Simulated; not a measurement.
# Ionising germanium step by step, Ge⁴⁺ to Ge¹⁷⁺

How much does each further electron of germanium cost? Each ion is computed in its NIST ground configuration. Each value is a difference of total energies (Δ-SCF).

Program: a radial shooting solver on a logarithmic mesh, Libxc functionals. Level of theory: Dirac Kohn-Sham, PBE, spin-unpolarised, spherical densities, finite nucleus; open shells fill j = l - 1/2 first. These are calculated values, not measurements, unless marked.

**Experimental background.**

NIST Atomic Spectra Database reports: ionisation energy of Ge⁴⁺ 90.5 ± 0.019 eV.

The runs below are set against these values where they give the same quantity.

## (1) The system

| Property | Result |
| --- | --- |
| element | germanium (Z = 32) |
| charges | 4 to 17 |
| first configuration | [Ar] 3d10 |
| last configuration | [Ne] 3s2 3p3 |

In the logs a row gives level, spin channel, occupation and eigenvalue; Etot, Ekin, Encl (electron-nucleus), Eh (Hartree) and Exc are energies, all in hartree; err is the last residual, it the number of iterations.

## (2) Ge⁴⁺, [Ar] 3d10

Settings of this run:

```text
Z 32
configuration [Ar] 3d10
relativity Dirac
functional pbe,pbe
spin unpolarised
j_filling energy
nucleus finite rms 4.0742 fm
c 137.035999084
```

Log:

```text
1s1/2   1   2.0000        -404.53767995
2s1/2   1   2.0000         -52.20073920
2p1/2   1   2.0000         -46.63478831
2p3/2   1   4.0000         -45.46295650
3s1/2   1   2.0000          -7.99620837
3p1/2   1   2.0000          -6.15882565
3p3/2   1   4.0000          -6.00139984
3d3/2   1   4.0000          -2.88055236
3d5/2   1   6.0000          -2.85856220
Etot -2095.097047521597
Ekin 2139.5318025744277
Encl -5005.2919463443895
Eh 849.0740624684131
Exc -78.41096622004792
err 2.856603945977729e-10
it 15
```

The top filled level is 3d5/2, -77.785 eV.

Radial moments (bohr):

```csv
level,occupation,energy (eV),<r>,outermost maximum (interpolated),90 % within,nodes
2s1/2,2,-1420.5,0.2098,0.176,0.325,1
2p1/2,2,-1269.0,0.1812,0.139,0.297,0
2p3/2,4,-1237.1,0.1848,0.142,0.302,0
3s1/2,2,-217.59,0.6236,0.543,0.932,2
3p1/2,2,-167.59,0.6385,0.538,0.981,1
3p3/2,4,-163.31,0.6490,0.546,0.997,1
3d3/2,4,-78.384,0.7143,0.501,1.20,0
3d5/2,6,-77.785,0.7188,0.504,1.21,0
```

The radial density on a logarithmic grid:

```csv
r (bohr),4πr²ρ (e/bohr)
0.00198,1.159
0.00284,2.209
0.00404,4.056
0.00575,7.211
0.00817,12.25
0.0117,19.68
0.0167,28.52
0.0237,36.43
0.0337,39.45
0.0483,35.80
0.0686,31.81
0.0976,36.78
0.139,45.35
0.199,38.95
0.283,24.55
0.402,25.38
0.572,28.06
0.819,16.52
1.17,5.150
1.66,0.8792
2.36,0.06962
```

## (3) Ge⁵⁺, [Ar] 3d9

Input: that of step 2 with these lines changed.

```diff
@@ -1,3 +1,3 @@
 Z 32
-configuration [Ar] 3d10
+configuration [Ar] 3d9 4s0 4p0
 relativity Dirac
```

Log:

```text
1s1/2   1   2.0000        -405.60859910
2s1/2   1   2.0000         -53.30034255
2p1/2   1   2.0000         -47.73218531
2p3/2   1   4.0000         -46.56061122
3s1/2   1   2.0000          -8.99684700
3p1/2   1   2.0000          -7.15209355
3p3/2   1   4.0000          -6.99060219
3d3/2   1   4.0000          -3.84709543
3d5/2   1   5.0000          -3.82349875
4s1/2   1   0.0000          -2.51111289
4p1/2   1   0.0000          -2.05784236
4p3/2   1   0.0000          -2.03589882
Etot -2091.7631885417486
Ekin 2136.3027156681715
Encl -4971.376018624491
Eh 820.7181280314682
Exc -77.40801361689745
err 3.647635149346477e-10
it 15
```

E(Ge⁵⁺) − E(Ge⁴⁺) = 90.719 eV. 3d5/2 is the highest filled level (-104.04 eV).

## (4) Ge⁶⁺, [Ar] 3d8

Input: that of step 3 with these lines changed.

```diff
@@ -1,3 +1,3 @@
 Z 32
-configuration [Ar] 3d9 4s0 4p0
+configuration [Ar] 3d8
 relativity Dirac
```

Log:

```text
1s1/2   1   2.0000        -406.78744363
2s1/2   1   2.0000         -54.51098349
2p1/2   1   2.0000         -48.94101688
2p3/2   1   4.0000         -47.76964638
3s1/2   1   2.0000         -10.07305686
3p1/2   1   2.0000          -8.22113905
3p3/2   1   4.0000          -8.05484080
3d3/2   1   4.0000          -4.89605993
3d5/2   1   4.0000          -4.87077749
Etot -2087.422629888053
Ekin 2132.07964944212
Encl -4934.0877262773865
Eh 790.8820466173312
Exc -76.2965996701177
err 4.313638461687241e-10
it 15
```

Removing an electron from Ge⁵⁺ costs 118.11 eV. 3d5/2 is the highest filled level (-132.54 eV).

## (5) Ge⁷⁺, [Ar] 3d7

Input: that of step 4 with these lines changed.

```diff
@@ -1,3 +1,3 @@
 Z 32
-configuration [Ar] 3d8
+configuration [Ar] 3d7
 relativity Dirac
```

Log:

```text
1s1/2   1   2.0000        -408.06900164
2s1/2   1   2.0000         -55.82617708
2p1/2   1   2.0000         -50.25508554
2p3/2   1   4.0000         -49.08382949
3s1/2   1   2.0000         -11.21688299
3p1/2   1   2.0000          -9.35859790
3p3/2   1   4.0000          -9.18683481
3d3/2   1   4.0000          -6.02139045
3d5/2   1   3.0000          -5.99434007
Etot -2081.996222848948
Ekin 2126.78219869815
Encl -4893.590023411552
Eh 759.9003982004423
Exc -75.08879633598858
err 4.46942522611811e-09
it 14
```

Ionisation energy of Ge⁶⁺: 147.66 eV. The top filled level is 3d5/2, -163.11 eV.

## (6) Ge⁸⁺, [Ar] 3d6

Input: that of step 5 with these lines changed.

```diff
@@ -1,3 +1,3 @@
 Z 32
-configuration [Ar] 3d7
+configuration [Ar] 3d6 4s0 4p0
 relativity Dirac
```

Log:

```text
1s1/2   1   2.0000        -409.44959905
2s1/2   1   2.0000         -57.24103786
2p1/2   1   2.0000         -51.66978779
2p3/2   1   4.0000         -50.49852339
3s1/2   1   2.0000         -12.42246090
3p1/2   1   2.0000         -10.55910431
3p3/2   1   4.0000         -10.38129014
3d3/2   1   4.0000          -7.21862512
3d5/2   1   2.0000          -7.18972127
4s1/2   1   0.0000          -4.53516065
4p1/2   1   0.0000          -3.96771604
4p3/2   1   0.0000          -3.93095060
Etot -2075.4100213883116
Ekin 2120.335350239727
Encl -4849.9971512705215
Eh 728.0466146973663
Exc -73.79483505488346
err 6.399008188828398e-09
it 13
```

Removing an electron from Ge⁷⁺ costs 179.22 eV. The top filled level is 3d5/2, -195.64 eV.

## (7) Ge⁹⁺, [Ar] 3d5

Input: that of step 6 with these lines changed.

```diff
@@ -1,3 +1,3 @@
 Z 32
-configuration [Ar] 3d6 4s0 4p0
+configuration [Ar] 3d5
 relativity Dirac
```

Log:

```text
1s1/2   1   2.0000        -410.92655164
2s1/2   1   2.0000         -58.75171170
2p1/2   1   2.0000         -53.18155103
2p3/2   1   4.0000         -52.01012267
3s1/2   1   2.0000         -13.68531234
3p1/2   1   2.0000         -11.81859495
3p3/2   1   4.0000         -11.63420533
3d3/2   1   4.0000          -8.48433206
3d5/2   1   1.0000          -8.45348577
Etot -2067.5939932159745
Ekin 2112.668150626768
Encl -4803.392234783603
Eh 695.5538836310016
Exc -72.42379269014071
err 2.2837853663531355e-09
it 14
```

Ionisation energy of Ge⁸⁺: 212.68 eV. The top filled level is 3d5/2, -230.03 eV.

## (8) Ge¹⁰⁺, [Ar] 3d4

Input: that of step 7 with these lines changed.

```diff
@@ -1,3 +1,3 @@
 Z 32
-configuration [Ar] 3d5
+configuration [Ar] 3d4
 relativity Dirac
```

Log:

```text
1s1/2   1   2.0000        -412.49782915
2s1/2   1   2.0000         -60.35501558
2p1/2   1   2.0000         -54.78747811
2p3/2   1   4.0000         -53.61569776
3s1/2   1   2.0000         -15.00190212
3p1/2   1   2.0000         -13.13387637
3p3/2   1   4.0000         -12.94244120
3d3/2   1   4.0000          -9.81575336
3d5/2   1   0.0000          -9.78287241
Etot -2058.481180569602
Ekin 2103.7128234349143
Encl -4753.837966432697
Eh 662.6280436693685
Exc -70.98408124118828
err 1.6018216403017663e-09
it 14
```

E(Ge¹⁰⁺) − E(Ge⁹⁺) = 247.97 eV. Highest occupied level: 3d3/2 at -267.10 eV.

## (9) Ge¹¹⁺, [Ar] 3d3

Input: that of step 8 with these lines changed.

```diff
@@ -1,3 +1,3 @@
 Z 32
-configuration [Ar] 3d4
+configuration [Ar] 3d3
 relativity Dirac
```

Log:

```text
1s1/2   1   2.0000        -414.16895287
2s1/2   1   2.0000         -62.05407186
2p1/2   1   2.0000         -56.49137320
2p3/2   1   4.0000         -55.31897687
3s1/2   1   2.0000         -16.37126828
3p1/2   1   2.0000         -14.50431880
3p3/2   1   4.0000         -14.30537683
3d3/2   1   3.0000         -11.21276234
3d5/2   1   0.0000         -11.17773617
Etot -2047.9721333444172
Ekin 2093.299707610495
Encl -4701.162020345261
Eh 629.3684563947081
Exc -69.47827700435894
err 1.2650546186630302e-09
it 14
```

Removing an electron from Ge¹⁰⁺ costs 285.97 eV. Highest occupied level: 3d3/2 at -305.11 eV.

## (10) Ge¹²⁺, [Ar] 3d2

Input: that of step 9 with these lines changed.

```diff
@@ -1,3 +1,3 @@
 Z 32
-configuration [Ar] 3d3
+configuration [Ar] 3d2
 relativity Dirac
```

Log:

```text
1s1/2   1   2.0000        -415.93213716
2s1/2   1   2.0000         -63.84090546
2p1/2   1   2.0000         -58.28524570
2p3/2   1   4.0000         -57.11197353
3s1/2   1   2.0000         -17.78917070
3p1/2   1   2.0000         -15.92587284
3p3/2   1   4.0000         -15.71904903
3d3/2   1   2.0000         -12.67131440
3d5/2   1   0.0000         -12.63404422
Etot -2036.0351430691783
Ekin 2081.4568733713973
Encl -4645.606018467932
Eh 596.0336798775447
Exc -67.91967785018838
err 4.565000218620842e-09
it 13
```

E(Ge¹²⁺) − E(Ge¹¹⁺) = 324.82 eV. The top filled level is 3d3/2, -344.80 eV.

## (11) Ge¹³⁺, [Ar] 3d1

Input: that of step 10 with these lines changed.

```diff
@@ -1,3 +1,3 @@
 Z 32
-configuration [Ar] 3d2
+configuration [Ar] 3d1
 relativity Dirac
```

Log:

```text
1s1/2   1   2.0000        -417.78632731
2s1/2   1   2.0000         -65.71318819
2p1/2   1   2.0000         -60.16710187
2p3/2   1   4.0000         -58.99265973
3s1/2   1   2.0000         -19.25351026
3p1/2   1   2.0000         -17.39660823
3p3/2   1   4.0000         -17.18157224
3d3/2   1   1.0000         -14.18950916
3d5/2   1   0.0000         -14.14989361
Etot -2022.6096240234149
Ekin 2068.1223928032055
Encl -4587.202264102963
Eh 562.7868834231131
Exc -66.31663614677
err 5.12125384539316e-09
it 13
```

E(Ge¹³⁺) − E(Ge¹²⁺) = 365.33 eV. The top filled level is 3d3/2, -386.12 eV.

## (12) Ge¹⁴⁺, [Ar]

Input: that of step 11 with these lines changed.

```diff
@@ -1,3 +1,3 @@
 Z 32
-configuration [Ar] 3d1
+configuration [Ar]
 relativity Dirac
```

Log:

```text
1s1/2   1   2.0000        -419.73060742
2s1/2   1   2.0000         -67.66864353
2p1/2   1   2.0000         -62.13502545
2p3/2   1   4.0000         -60.95908364
3s1/2   1   2.0000         -20.76238876
3p1/2   1   2.0000         -18.91474581
3p3/2   1   4.0000         -18.69121237
Etot -2007.6368646847986
Ekin 2053.236158986238
Encl -4525.978660356402
Eh 529.7836355182374
Exc -64.67799883287232
err 4.432975299430844e-09
it 13
```

Removing an electron from Ge¹³⁺ costs 407.43 eV. 3p3/2 is the highest filled level (-508.61 eV).

## (13) Ge¹⁵⁺, [Ne] 3s2 3p5

Input: that of step 12 with these lines changed.

```diff
@@ -1,3 +1,3 @@
 Z 32
-configuration [Ar]
+configuration [Ne] 3s2 3p5
 relativity Dirac
```

Log:

```text
1s1/2   1   2.0000        -421.86353115
2s1/2   1   2.0000         -69.58016798
2p1/2   1   2.0000         -64.08274979
2p3/2   1   4.0000         -62.90234976
3s1/2   1   2.0000         -22.25307888
3p1/2   1   2.0000         -20.41843752
3p3/2   1   3.0000         -20.18709688
Etot -1988.20013753103
Ekin 2033.8438691503413
Encl -4457.362172330828
Eh 498.25527750064555
Exc -62.937111851189286
err 3.1404426634986574e-09
it 13
```

E(Ge¹⁵⁺) − E(Ge¹⁴⁺) = 528.90 eV. The top filled level is 3p3/2, -549.32 eV.

## (14) Ge¹⁶⁺, [Ne] 3s2 3p4

Input: that of step 13 with these lines changed.

```diff
@@ -1,3 +1,3 @@
 Z 32
-configuration [Ne] 3s2 3p5
+configuration [Ne] 3s2 3p4
 relativity Dirac
```

Log:

```text
1s1/2   1   2.0000        -424.06575027
2s1/2   1   2.0000         -71.54332783
2p1/2   1   2.0000         -66.08497855
2p3/2   1   4.0000         -64.89977433
3s1/2   1   2.0000         -23.76927675
3p1/2   1   2.0000         -21.95050346
3p3/2   1   2.0000         -21.71118628
Etot -1967.2532643750078
Ekin 2012.9345723975166
Encl -4386.466772931044
Eh 467.4761335479418
Exc -61.19719738942214
err 3.3513948734725877e-09
it 13
```

Ionisation energy of Ge¹⁵⁺: 569.99 eV. The top filled level is 3p3/2, -590.79 eV.

## (15) Ge¹⁷⁺, [Ne] 3s2 3p3

Input: that of step 14 with these lines changed.

```diff
@@ -1,3 +1,3 @@
 Z 32
-configuration [Ne] 3s2 3p4
+configuration [Ne] 3s2 3p3
 relativity Dirac
```

Log:

```text
1s1/2   1   2.0000        -426.33673243
2s1/2   1   2.0000         -73.55722266
2p1/2   1   2.0000         -68.14089463
2p3/2   1   4.0000         -66.95053236
3s1/2   1   2.0000         -25.30865613
3p1/2   1   2.0000         -23.50877832
3p3/2   1   1.0000         -23.26130128
Etot -1944.7690815821638
Ekin 1990.480360611712
Encl -4313.3067085148095
Eh 437.52558576379727
Exc -59.468319442863574
err 3.5909059635925262e-09
it 13
```

Removing an electron from Ge¹⁶⁺ costs 611.83 eV. Highest occupied level: 3p3/2 at -632.97 eV.

## (16) All runs together

| species | configuration | Δ-SCF (eV) | −ε(HOMO) (eV) | NIST (eV) | error (%) |
| --- | --- | --- | --- | --- | --- |
| Ge⁴⁺ | [Ar] 3d10 | 90.719 | 77.785 | 90.50 (exp.) | +0.2 |
| Ge⁵⁺ | [Ar] 3d9 | 118.11 | 104.04 | 115.9 (semi-emp.) | +1.9 |
| Ge⁶⁺ | [Ar] 3d8 | 147.66 | 132.54 | 145 (theory) | +1.9 |
| Ge⁷⁺ | [Ar] 3d7 | 179.22 | 163.11 | 176 (theory) | +1.6 |
| Ge⁸⁺ | [Ar] 3d6 | 212.68 | 195.64 | 213 (theory) | +0.1 |
| Ge⁹⁺ | [Ar] 3d5 | 247.97 | 230.03 | 252 (theory) | -1.6 |
| Ge¹⁰⁺ | [Ar] 3d4 | 285.97 | 267.10 | 286 (theory) | -0.0 |
| Ge¹¹⁺ | [Ar] 3d3 | 324.82 | 305.11 | 326 (theory) | -0.4 |
| Ge¹²⁺ | [Ar] 3d2 | 365.33 | 344.80 | 367 (theory) | -0.5 |
| Ge¹³⁺ | [Ar] 3d1 | 407.43 | 386.12 | 407 (theory) | +0.1 |
| Ge¹⁴⁺ | [Ar] | 528.90 | 508.61 | 528 (semi-emp.) | +0.2 |
| Ge¹⁵⁺ | [Ne] 3s2 3p5 | 569.99 | 549.32 | 567.3 (semi-emp.) | +0.5 |
| Ge¹⁶⁺ | [Ne] 3s2 3p4 | 611.83 | 590.79 | 609 (semi-emp.) | +0.4 |

In words: Reference values: NIST Atomic Spectra Database (exp. measured, semi-emp. semi-empirical, theory a theoretical value adopted there). Per unit of the charge left behind, the cost jumps most at Ge¹⁴⁺ ([Ar]): from 407.43 to 528.90 eV. There the highest level belongs to another shell. Against the measured or semi-empirical entries the Δ-SCF values err by +0.7 % on average (signed), at worst +1.9 % (Ge⁵⁺). Minus the highest eigenvalue gives 86 to 97 % of the Δ-SCF value along the ladder. Spin polarisation and multiplet splitting are left out, so open shells lie too high by an amount that depends on their filling.

Run times: 14 timed runs behind this took 0.05 to 2.8 s of wall time each (median 0.06 s), on one thread (processor not recorded).
